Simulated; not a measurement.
Runs of the program on K2CuBr2F2. It takes space group P4/mmm (No. 123, tetragonal). The conventional cell has a = 5.029 Å, b = 5.029 Å, c = 6.635 Å, α = 90.00°, β = 90.00°, γ = 90.00°. Br (site symmetry mmm) has 2 Cu at 2.51 Å as nearest neighbours. Cu (site symmetry 4/mmm) is surrounded by 4 Br at 2.51 Å. Around K (site symmetry mmm) lie 4 F at 2.51 Å. F (site symmetry 4/mmm) has 4 K at 2.51 Å as nearest neighbours. F (site symmetry 4/mmm) has 4 K at 2.51 Å as nearest neighbours. The cell comes from a database or a generator and needn't be the stable form of this composition.

```csv
task,level,cutoff (eV),smearing,broadening,gap on the mesh (eV),pressure (GPa)
optical spectrum,r2SCAN,500,gaussian 0.1 eV,0.1 eV,none,-
single point,PBEsol,420,gaussian 0.02 eV,-,none,(a)
single point,PBE,420,fermi-dirac 0.05 eV,-,none,0.9
single point,PBEsol+D4,420,gaussian 0.05 eV,-,none,-1.7
single point,PBE,420,gaussian 0.1 eV,-,none,0.9
```

Alike in all rows: potentials or basis built-in PAW; no spin polarisation; cell as given; k mesh 5 × 5 × 4.

Task: Estimate the missing entries.

Result: (a) -1.2.

Caveats: an odd number of electrons without spin polarisation forces a metal; a magnetic or distorted state may lie lower; the run has no spin polarisation; semilocal functionals often make such compounds metallic where correlation or magnetic order opens a gap, which also shifts bond lengths; the PAW data sets come from PBE, with cores solved anew for the run's functional, which leaves a small shift of forces and pressure (some runs); pairwise dispersion overbinds metals, which lowers pressure and volume (some runs).

A k mesh can miss the band edges, and the runs leave out spin-orbit coupling on Br.

A gap of «none» marks a metal or a gap under the smearing width.

Not every run made on this cell is shown here.

Run times: 5 timed runs behind this (inputs of 7 atoms) took 1.8 s to 4.3 min of wall time each (median 2.9 s), on 4 threads of Arm Neoverse V2 or Intel Xeon Platinum 8488C (Sapphire Rapids). Among them: PBE single point (2 runs), 1.8 to 2.5 s each; PBEsol+D4 single point, 2.9 s; PBEsol single point, 3.9 s. Launch command of the longest: `dft run input.yaml --threads 4 --pin off --max-ram 11264MiB --backend cpu --events-out ev --progress --plain --runs-dir out`. This isn't a like-for-like benchmark. The hosts were shared with other jobs. The program was a development build.
